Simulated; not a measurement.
# KFeO2: further runs on a relaxed guess, part 3 of 4

The task, for KFeO2: see whether it has a gap, which orbitals make up the states near it and how charge is shared, tighten the relaxation and test it by its phonons.

DFT PBE, scalar-relativistic, plane waves, PAW.

### Step 4. Relaxing to 0.001 eV/Å, on the response runs' mesh and smearing

Contents of input.yaml:

```yaml
crystal:
  lattice:
    - [2.7948218238, 0.0, 0.0]
    - [0.0, 4.0158723051, 0.0]
    - [0.0, 0.0, 5.9060461594]
  atoms:
    - { symbol: K, position: [0.5, 0.5, 0.5] }
    - { symbol: Fe, position: [0.0, 0.0, 0.0], spin: 2.64 }
    - { symbol: O, position: [0.5, 0.0, 0.2073369545], spin: 0.14 }
    - { symbol: O, position: [0.5, 0.0, 0.7926630455], spin: 0.14 }
basis:
  ecutwfc: 420
kpoints:
  mp_grid: { grid: [16, 12, 8] }
hamiltonian:
  xc: pbe
scf:
  occupations: { method: gaussian, width: 0.2 }
output:
  forces: true
  stress: true
  eigenvalues: true
  populations: true
  write_density: true
  write_potential: true
  elf: true
  volumetric_format: npy
magnetization:
  spin_polarized: true
relax:
  adjacent_minimum: "off"
  f_tol: 0.001
  max_steps: 60
  cell: { stress_tol: 0.01 }
```

Launch:

```bash
$ dft run input.yaml --threads 1 --pin off --max-ram 2560MiB --backend cpu --events-out ev --progress --plain --runs-dir out
```

Log:

```text
Warning: RAYON_NUM_THREADS=1 ignored (pool sized by the plan → 1); use --threads N
Engine: dft, x86_64-unknown-linux-gnu
Pseudopotentials: kind: paw
Pseudopotential: K, paw, valence charge 9, recommended cutoff 420 eV (normal), K.paw
Pseudopotential: Fe, paw, valence charge 16, recommended cutoff 420 eV (normal), Fe.paw
Pseudopotential: O, paw, valence charge 6, recommended cutoff 420 eV (normal), O.paw
Functional definition: PBE
  parameter kappa = 0.804
  parameter beta = 0.06672455060314922
  exchange = pbe_x(kappa = kappa, mu = beta*pi^2/3)
  correlation = pbe_c(beta = beta)
Crystal: 4 atoms, lattice volume = 66.287 Å³
Basis set: ecut = 420 eV, 1295 PW (Γ), exchange–correlation on 40×54×80 points (8 copies of the dense FFT grid, shifted against one another)
Bands: 24, of which v1, the nominal top of the filled ones, is band 19 counted from 1 (18 counted from 0)
Symmetry: 8 space group operations
Space group: Pmmm (ITA 47), of the structure as read, at distance tolerance 4.0e-5 Å
Magnetic group: BNS 47.249 (UNI 347), of the structure as read, at distance tolerance 4.0e-5 Å
k-points: 315 of 1536
Non-local potential: K, projectors of the file, l = 0: 3, l = 1: 2, l = 2: 2
Non-local potential: Fe, projectors of the file, l = 0: 3, l = 1: 2, l = 2: 3, l = 3: 1
Non-local potential: O, projectors of the file, l = 0: 2, l = 1: 2, l = 2: 1
PAW form: soft (Blöchl's): semilocal exchange-correlation on the pseudo side does not see the compensation charge
PAW one-centre angular grid: K, 110 points (default); XC on 64 Gauss nodes
PAW one-centre angular grid: Fe, 590 points (default); XC on 64 Gauss nodes
PAW one-centre angular grid: O, 110 points (default); XC on 64 Gauss nodes
Initial density: superposition of atomic densities (chi_scale 0.1, normalization cell, long waves kept (reshape's long-wave potential 0.09 eV rms))
Starting moments: Σ|m| = 2.92 μB on 3 of 4 sites
Initial wavefunctions: pseudopotential atomic-orbital guess
Functional: x = pbe(κ = 0.804, μ = 0.2195149727645171), c = pbe(β = 0.06672455060314922)
SCF iter   1: F=—  HF=-7151.652139 eV  |F-HF|=—  |Δ(HF+E_count)|=         —  Δρ=5.98e-2 (↑5.98e-2 ↓4.50e-2)  dr2=4.96e0  dr2_m=3.79e-1  M=2.994 μB ∫|m|=3.049 μB  β_m=0.30  ethr=3.10e-3  ⟨swp⟩=6.4  Hψ=68578  notcnv=0
Mixer restart at iter 1: flushing history
preconditioner: auto → Kerker (q_TF=auto, 2.476 Å⁻¹)  [metal: Δε(μ)=0.006 eV  Ē_g=11.034 eV  σ=0.200 eV  W_gap=0.02  n_scr=12 (ndim 8)  ℏωp=23.7 eV  f_vac=0.000  D(μ)=1.61/eV (n_scr^D=8)]
spin=Collinear: Kerker preconditioning applied to the charge; magnetization (m = ρ↑ − ρ↓) channel mixes plain (no charge-response kernel on spin).
SCF iter   2: F=—  HF=-7151.496703 eV  |F-HF|=—  |Δ(HF+E_count)|=   1.55e-1  Δρ=3.11e-2 (↑3.11e-2 ↓2.72e-2)  dr2=1.45e0  dr2_m=1.92e-1  M=3.000 μB ∫|m|=3.070 μB  β_m=0.43  ethr=3.10e-3  ⟨swp⟩=2.7  Hψ=31229  notcnv=0  defer=221
SCF iter   3: F=—  HF=-7152.739439 eV  |F-HF|=—  |Δ(HF+E_count)|=    1.24e0  Δρ=1.43e-2 (↑1.43e-2 ↓1.41e-2)  dr2=4.61e-1  dr2_m=4.32e-2  M=3.000 μB ∫|m|=3.080 μB  β_m=0.67  ethr=3.10e-3  ⟨swp⟩=2.7  Hψ=27877  notcnv=0  defer=244
SCF iter   4: F=—  HF=-7153.507158 eV  |F-HF|=—  |Δ(HF+E_count)|=   7.68e-1  Δρ=9.41e-3 (↑7.50e-3 ↓9.41e-3)  dr2=2.62e-1  dr2_m=2.61e-3  M=3.000 μB ∫|m|=3.090 μB  β_m=0.69  ethr=1.25e-3  ⟨swp⟩=2.3  Hψ=29339  notcnv=0  defer=252
SCF iter   5: F=—  HF=-7153.469452 eV  |F-HF|=—  |Δ(HF+E_count)|=         —  Δρ=3.68e-3 (↑3.41e-3 ↓3.68e-3)  dr2=6.76e-2  dr2_m=1.83e-3  M=3.000 μB ∫|m|=3.091 μB  β_m=0.69  ethr=7.08e-4  ⟨swp⟩=2.2  Hψ=24657  notcnv=0  defer=261
Mixer restart at iter 5: flushing history
SCF iter   6: F=—  HF=-7153.477507 eV  |F-HF|=—  |Δ(HF+E_count)|=   8.05e-3  Δρ=2.50e-3 (↑1.97e-3 ↓2.50e-3)  dr2=3.70e-2  dr2_m=6.01e-4  M=3.000 μB ∫|m|=3.089 μB  β_m=0.71  ethr=1.83e-4  ⟨swp⟩=1.0  Hψ=19312  notcnv=0  defer=261
SCF iter   7: F=—  HF=-7153.477409 eV  |F-HF|=—  |Δ(HF+E_count)|=   9.82e-5  Δρ=1.37e-3 (↑8.36e-4 ↓1.37e-3)  dr2=8.42e-3  dr2_m=1.76e-4  M=3.000 μB ∫|m|=3.086 μB  β_m=0.92  ethr=9.99e-5  ⟨swp⟩=2.3  Hψ=20235  notcnv=0  defer=285
SCF iter   8: F=—  HF=-7153.476539 eV  |F-HF|=—  |Δ(HF+E_count)|=   8.70e-4  Δρ=1.85e-3 (↑1.85e-3 ↓1.81e-3)  dr2=6.53e-3  dr2_m=3.70e-5  M=3.000 μB ∫|m|=3.085 μB  β_m=0.76  ethr=2.28e-5  ⟨swp⟩=2.0  Hψ=26753  notcnv=0  defer=291
SCF iter   9: F=—  HF=-7153.476047 eV  |F-HF|=—  |Δ(HF+E_count)|=   4.91e-4  Δρ=5.68e-4 (↑3.75e-4 ↓5.68e-4)  dr2=8.37e-4  dr2_m=1.87e-5  M=3.000 μB ∫|m|=3.084 μB  β_m=0.88  ethr=1.76e-5  ⟨swp⟩=2.4  Hψ=22330  notcnv=0  defer=290
SCF iter  10: F=—  HF=-7153.476211 eV  |F-HF|=—  |Δ(HF+E_count)|=   1.63e-4  Δρ=1.48e-4 (↑1.10e-4 ↓1.48e-4)  dr2=1.09e-4  dr2_m=1.85e-6  M=3.000 μB ∫|m|=3.084 μB  β_m=0.94  ethr=2.26e-6  ⟨swp⟩=2.0  Hψ=21442  notcnv=0  defer=290
SCF iter  11: F=—  HF=-7153.476265 eV  |F-HF|=—  |Δ(HF+E_count)|=   5.42e-5  Δρ=9.24e-5 (↑6.37e-5 ↓9.24e-5)  dr2=2.08e-5  dr2_m=5.78e-7  M=3.000 μB ∫|m|=3.084 μB  β_m=0.97  ethr=2.94e-7  ⟨swp⟩=2.1  Hψ=21674  notcnv=0  defer=290
SCF iter  12: F=—  HF=-7153.476353 eV  |F-HF|=—  |Δ(HF+E_count)|=   8.82e-5  Δρ=4.04e-5 (↑3.41e-5 ↓4.04e-5)  dr2=2.91e-6  dr2_m=6.62e-8  M=3.000 μB ∫|m|=3.084 μB  β_m=0.98  ethr=5.61e-8  ⟨swp⟩=2.0  Hψ=22599  notcnv=0  defer=288
SCF iter  13: F=—  HF=-7153.476354 eV  |F-HF|=—  |Δ(HF+E_count)|=   1.16e-6  Δρ=1.28e-5 (↑1.28e-5 ↓1.11e-5)  dr2=2.58e-7  dr2_m=1.55e-9  M=3.000 μB ∫|m|=3.084 μB  β_m=0.95  ethr=7.87e-9  ⟨swp⟩=2.0  Hψ=23679  notcnv=0  defer=288
SCF iter  14: F=—  HF=-7153.476354 eV  |F-HF|=—  |Δ(HF+E_count)|=   1.15e-7  Δρ=4.13e-6 (↑3.01e-6 ↓4.13e-6)  dr2=4.00e-8  dr2_m=9.83e-10  M=3.000 μB ∫|m|=3.084 μB  β_m=0.97  ethr=6.98e-10  ⟨swp⟩=2.0  Hψ=23358  notcnv=0  defer=288
iter 15 did not close the SCF: its close was put off until two iterations running show no level that it waits for move by more than its bar (scf_convergence_deferred on its scf_iter line)
SCF iter  15: F=-7153.476355 eV  HF=-7153.476355 eV  |F-HF|=3.65e-9  |Δ(HF+E_count)|=   2.78e-8  Δρ=1.52e-6 (↑1.31e-6 ↓1.52e-6)  dr2=7.55e-9  dr2_m=1.08e-10  M=3.000 μB ∫|m|=3.084 μB  β_m=0.99  ethr=1.08e-10  ⟨swp⟩=7.8  Hψ=91148  notcnv=0
iter 16 did not close the SCF: its close was put off until two iterations running show no level that it waits for move by more than its bar (scf_convergence_deferred on its scf_iter line)
SCF iter  16: F=-7153.476355 eV  HF=-7153.476355 eV  |F-HF|=2.83e-10  |Δ(HF+E_count)|=   5.19e-9  Δρ=4.09e-7 (↑3.54e-7 ↓4.09e-7)  dr2=5.84e-10  dr2_m=7.56e-12  M=3.000 μB ∫|m|=3.084 μB  β_m=0.99  ethr=2.04e-11  ⟨swp⟩=4.8  Hψ=76943  notcnv=0
SCF iter  17: F=-7153.476355 eV  HF=-7153.476355 eV  |F-HF|=2.16e-10  |Δ(HF+E_count)|=  3.69e-10  Δρ=4.40e-7 (↑2.54e-7 ↓4.40e-7)  dr2=3.33e-10  dr2_m=7.63e-12  M=3.000 μB ∫|m|=3.084 μB  ethr=1.58e-12  ⟨swp⟩=4.0  Hψ=70950  notcnv=0
the search or the solves at the SCF's close seem to have found levels that the self-consistency loop had missed (the run counts 2). By its estimate they hold under 1e-12 electrons; where the run keeps them, the occupations were computed again with them
SCF 1 converged in 17 iterations: F = -7153.476355 eV  dr2 = 3.33e-10
relax step   1: F+E_penalty+E_count = -7153.47635453 eV  Δ(F+E_penalty+E_count) = +0.000e0 eV  max|allowed force component| = 9.524e-3 eV/Å  Δτ_max = 0.0000 Å  P = -0.076 GPa  Ω = 66.287 Å³  (17 SCF iters, dr2 threshold 1.00e-7 eV, accepted)
[... 14 lines left out ...]
relax step   2: F+E_penalty+E_count = -7153.47671068 eV  Δ(F+E_penalty+E_count) = -3.562e-4 eV  max|allowed force component| = 3.886e-3 eV/Å  Δτ_max = 0.0011 Å  P = -0.016 GPa  Ω = 66.178 Å³  energy of the carried Pulay correction = +2.810e-4 eV  (7 SCF iters, dr2 threshold 4.13e-8 eV, accepted)
[... 12 lines left out ...]
relax step   3: F+E_penalty+E_count = -7153.47673919 eV  Δ(F+E_penalty+E_count) = -2.851e-5 eV  max|allowed force component| = 5.230e-4 eV/Å  Δτ_max = 0.0007 Å  P = -0.008 GPa  Ω = 66.169 Å³  energy of the carried Pulay correction = +3.055e-4 eV  (8 SCF iters, dr2 threshold 2.57e-9 eV, accepted)
[... 9 lines left out ...]
relax step   4: F+E_penalty+E_count = -7153.47676628 eV  Δ(F+E_penalty+E_count) = -2.709e-5 eV  max|allowed force component| = 3.913e-4 eV/Å  Δτ_max = 0.0002 Å  P = +0.000 GPa  Ω = 66.158 Å³  energy of the carried Pulay correction = +3.321e-4 eV  (5 SCF iters, dr2 threshold 4.24e-10 eV, accepted)
[... 13 lines left out ...]
relax step   5: F+E_penalty+E_count = -7153.47646238 eV  Δ(F+E_penalty+E_count) = +3.039e-4 eV  max|allowed force component| = 4.336e-4 eV/Å  Δτ_max = 0.0000 Å  P = -0.008 GPa  Ω = 66.158 Å³  stress off target by 2.77e-2 GPa  SCF on the basis re-selected at this cell (its energy is not comparable with the rows above)  (10 SCF iters)
[... 12 lines left out ...]
relax step   6: F+E_penalty+E_count = -7153.47652806 eV  Δ(F+E_penalty+E_count) = -6.568e-5 eV  max|allowed force component| = 6.933e-4 eV/Å  Δτ_max = 0.0004 Å  P = +0.002 GPa  Ω = 66.133 Å³  energy of the carried Pulay correction = +6.161e-5 eV  (7 SCF iters, dr2 threshold 1.92e-9 eV, accepted)
[... 11 lines left out ...]
relax step   7: F+E_penalty+E_count = -7153.47646064 eV  Δ(F+E_penalty+E_count) = +6.742e-5 eV  max|allowed force component| = 6.693e-4 eV/Å  Δτ_max = 0.0000 Å  P = +0.001 GPa  Ω = 66.133 Å³  stress off target by 4.95e-3 GPa  SCF on the basis re-selected at this cell (its energy is not comparable with the rows above)  (8 SCF iters)
basis re-selected at this cell: Δ(F+E_penalty+E_count) = +6.742e-5 eV, ΔP = -0.001 GPa vs the last step (what re-selecting the basis moved, of the pressure what is left beyond the Pulay correction that the steps carried, after the strain that the cell walked since its last selection, with what the two solves' SCF thresholds leave and, on support functions, any second-order correction that the steps lacked; it is no measure of the basis error at this ecutwfc). This SCF's stress stands 4.95e-3 GPa from its target on what of the cell is left free (relax.cell.stress_tol is 1.00e-2 GPa) and its largest allowed force component is 6.69e-4 eV/Å (relax.f_tol is 1.00e-3 eV/Å): within both
SCF converged after 8 iterations
Magnetization: 3.0000 μB (20.0000 up, 17.0000 down)
Absolute magnetization: 3.0861 μB (∫|ρ↑−ρ↓|, with the PAW one-centre terms)
Spin contamination: 0.0258 ħ² per cell (⟨S²⟩ above its minimum at these occupations)
Per-site moments (μB) at R_I (Å): [(0.004184300830122351, 1.0917721692424718), (2.3939023620428497, 0.7663062767724321), (0.12469067342213072, 0.7663062767724325), (0.12469067342213092, 0.7663062767724321)]
Free energy (F): -7153.476461 eV
Harris-Foulkes:  -7153.476461 eV  (|F-HF|=0.00e0)
Internal energy: -7153.458841 eV  (E = F + TS)
E sigma→0 (E₀):  -7153.467651 eV
Entropy (-TS):   -0.017619 eV (-4.405 meV/atom)
Fermi energy:    6.766533 eV
--- Per-component energies (eV) ---
  E_band       = -529.527236
  E_kinetic    = 947.192220
  E_local      = -5093.618778  (includes V_loc(G=0)·N_el)
  E_nonlocal   = 328.256900
  E_hartree    = 2093.041724
  E_xc         = -398.936332
  E_vxc        = -502.593472  (∫ρ·V_xc dr)
  E_paw        = -2462.118188  (= ΣΔE_a)
  E_vpaw       = -394.853207  (= ΣTr[D̂ρ^β])
  E_aug_tail   = 0.005594  (compensation charges beyond the density's cutoff)
  E_ewald      = -2567.281982
  E_smearing   = -0.017619  (= −TS)
  E_closure    = -0.000000  (closes the sum)
  Σ components = -7153.476461   (vs F -7153.476461, Δ=0.00e0)
--- Forces (eV/Å), atoms counted from 1 ---
  atom   1  K     -0.00000000     0.00000000     0.00000000
  atom   2  Fe    -0.00000000     0.00000000     0.00000000
  atom   3  O      0.00000000     0.00000000     0.00066927
  atom   4  O      0.00000000     0.00000000    -0.00066927
  max |Σ_I F_I| component: 3.55e-30 eV/Å
--- Stress (GPa, compression-positive) ---
        0.003718       0.000000       0.000000
        0.000000      -0.004946       0.000000
        0.000000       0.000000       0.003955
  P = ⅓ Tr σ = 0.0009 GPa (0.009 kbar)
--- Band table (eV; the first three rows and the last of 630) ---
  k-point 0 ↑: bands = ["-82.8562", "-49.2153", "-49.1591", "-48.1907", "-24.0181", "-12.3627", "-11.2996", "-7.2737", "-7.1978", "-6.4162", "-0.1450", "0.6894", "1.9304", "3.0537", "3.8900", "3.9021", "4.1801", "4.5283", "4.5791", "5.6536", "8.7731", "9.1651", "11.4180", "12.6242"]
  k-point 1 ↑: bands = ["-82.8562", "-49.2153", "-49.1591", "-48.1907", "-24.0181", "-12.3695", "-11.2889", "-7.2737", "-7.2078", "-6.4162", "-0.1037", "0.6894", "1.9477", "3.0176", "3.8900", "3.8965", "4.1804", "4.3617", "4.6727", "5.6814", "8.7718", "9.2670", "11.3699", "12.5454"]
  k-point 2 ↑: bands = ["-82.8562", "-49.2153", "-49.1591", "-48.1907", "-24.0180", "-12.3854", "-11.2637", "-7.2737", "-7.2317", "-6.4163", "0.0009", "0.6897", "1.9934", "2.9277", "3.8594", "3.8900", "4.1452", "4.1816", "4.7404", "5.7466", "8.7693", "9.5358", "11.1887", "12.3621"]
  k-point 314 ↓: bands = ["-79.7343", "-46.2403", "-46.1409", "-45.1460", "-23.5578", "-11.1653", "-11.1635", "-8.7481", "-6.9959", "-6.9045", "0.7983", "2.1739", "2.7377", "2.7857", "2.9632", "4.3250", "6.6436", "6.7650", "7.5364", "8.3425", "9.3971", "10.0036", "11.0987", "14.4500"]
--- Relaxed structure (5 steps of the walk, 5 accepted, 2 SCFs on fresh bases) ---
  F+E_penalty+E_count = -7153.47646064 eV   max|allowed force component| = 6.693e-4 eV/Å   (the final SCF, on the basis selected at the relaxed cell)
  cell:  # Å, volume = 66.1333 Å³
    - [2.7948219147400644, 0.0, 0.0]
    - [0.0, 4.001550607510273, 0.0]
    - [0.0, 0.0, 5.913403454013107]
  atoms:
    - { symbol: K, position: [0.5, 0.5, 0.5] }
    - { symbol: Fe, position: [0.0, 0.0, 1.1473434841428346e-21] }
    - { symbol: O, position: [0.5, 0.0, 0.2069985331356448] }
    - { symbol: O, position: [0.5, 0.0, 0.7930014668643552] }
--- Löwdin populations: 4 sites ---
  site symbol       q [e]    m [muB]
     0      K      8.1879    -0.0041
     1     Fe     14.9462     2.6161
     2      O      6.8383     0.1883
     3      O      6.8383     0.1883
  spilling = 0.005115 (of n_electrons = 37.000000)
```

It took 10 min on 1 thread of Intel Xeon Platinum 8259CL at 2.50GHz (Skylake/Cascade Lake), shared host; peak memory 0.99 GiB.

Step by step:

| step | energy from step 1 (eV/cell) | largest force component (eV/Å) | pressure (GPa) | volume (Å³) |
| --- | --- | --- | --- | --- |
| 1 | 0.0000 | 0.0095 | -0.08 | 66.29 |
| 2 | -0.0004 | 0.0039 | -0.02 | 66.18 |
| 3 | -0.0004 | 0.0005 | -0.01 | 66.17 |
| 4 | -0.0004 | 0.0004 | 0.00 | 66.16 |
| 5 | -0.0001 | 0.0004 | -0.01 | 66.16 |
| 6 | -0.0002 | 0.0007 | 0.00 | 66.13 |
| 7 | -0.0001 | 0.0007 | 0.00 | 66.13 |

Step 1 is the start. Steps 5, 7 each repeat the geometry before them on a plane-wave basis chosen anew, so the energy can jump there without any move.

|  | before | after | change |
| --- | --- | --- | --- |
| a (Å) | 2.795 | 2.795 | 0.0 % |
| b (Å) | 4.016 | 4.002 | -0.4 % |
| c (Å) | 5.906 | 5.913 | +0.1 % |
| volume (Å³/atom) | 16.57 | 16.53 | -0.2 % |
| shortest distance (Å) | 1.858 | 1.858 | 0.0 % |
| space group (0.01 Å) | Pmmm | Pmmm | same |

The run keeps the 8 symmetry operations of the start, so it could not have lowered the symmetry.

Site by site:

| atom | moment in the atom's sphere (μB) | Löwdin electrons |
| --- | --- | --- |
| K1 | 0.00 | 8.19 |
| Fe2 | 2.39 | 14.95 |
| O3 | 0.12 | 6.84 |
| O4 | 0.12 | 6.84 |

The Löwdin counts miss 0.19 of the 37 electrons, which the atomic orbitals do not span, so they are no charges.

Density in a lattice plane of the grid's cell (edges 2.79 and 5.91 Å, at 0.000 of the third edge), which holds Fe and O.

Values in e/Å³, 12 rows by 6 columns:
```
 8.68  2.74  0.89  1.21  0.89  2.74
 0.35  0.60  2.94  6.28  2.94  0.60
 0.12  0.38  2.64  6.27  2.64  0.38
 0.04  0.12  0.48  0.91  0.48  0.12
 0.02  0.03  0.08  0.11  0.08  0.03
 0.01  0.01  0.02  0.03  0.02  0.01
 0.02  0.03  0.08  0.11  0.08  0.03
 0.04  0.12  0.48  0.91  0.48  0.12
 0.12  0.38  2.64  6.27  2.64  0.38
 0.35  0.60  2.94  6.28  2.94  0.60
 8.68  2.74  0.89  1.21  0.89  2.74
35.53  9.87  0.63  0.32  0.63  9.87
```
Columns run along the first of these edges and rows up along the second, over one cell in 6 and 12 even steps from the bottom left corner. Atoms in the plane (fractional): Fe at (0.00, 0.00), O at (0.50, 0.21), O at (0.50, 0.79).

ELF in the same plane.

Ten even steps from ' ' (0.00) to '@' (0.89):
```
%%##++::::--==--::::++##
++==::--**%%%%%%**--::==
....--**%%##**##%%**--..
  ..++%%%%++::++%%%%++..
  ..++%%%%##**##%%%%++..
  ..==##@@@@@@@@@@##==..
    ::++##%%%%%%##++::  
    ..::==++++++==::..  
          ......        
                        
          ......        
    ..::==++++++==::..  
    ::++##%%%%%%##++::  
  ..==##@@@@@@@@@@##==..
  ..++%%%%##**##%%%%++..
  ..++%%%%++::++%%%%++..
....--**%%##**##%%**--..
++==::--**%%%%%%**--::==
%%##++::::--==--::::++##
@@@@##--..........--##@@
```
Columns run along the first of these edges and rows up along the second, over one cell in 12 and 20 even steps from the bottom left corner. Atoms in the plane (fractional): Fe at (0.00, 0.00), O at (0.50, 0.21), O at (0.50, 0.79).

Both are smooth fields of the valence electrons: close to the nuclei they are not physical.

Spin density (up less down) in a lattice plane of the grid's cell (edges 2.79 and 5.91 Å, at 0.000 of the third edge), which holds Fe and O.

Ten even steps from '0' (-0.02 e/Å³) to '9' (7.00 e/Å³):
```
530000000003
100000000000
000000000000
000000000000
000000000000
000000000000
000000000000
000000000000
000000000000
000000000000
000000000000
000000000000
000000000000
000000000000
000000000000
000000000000
000000000000
100000000000
530000000003
962000000026
```
Columns run along the first of these edges and rows up along the second, over one cell in 12 and 20 even steps from the bottom left corner. Atoms in the plane (fractional): Fe at (0.00, 0.00), O at (0.50, 0.21), O at (0.50, 0.79).

The highest ELF values outside the cores: 0.86 in the shell around O, 0.7 Å from O.

(Continued in part 4 of 4.)
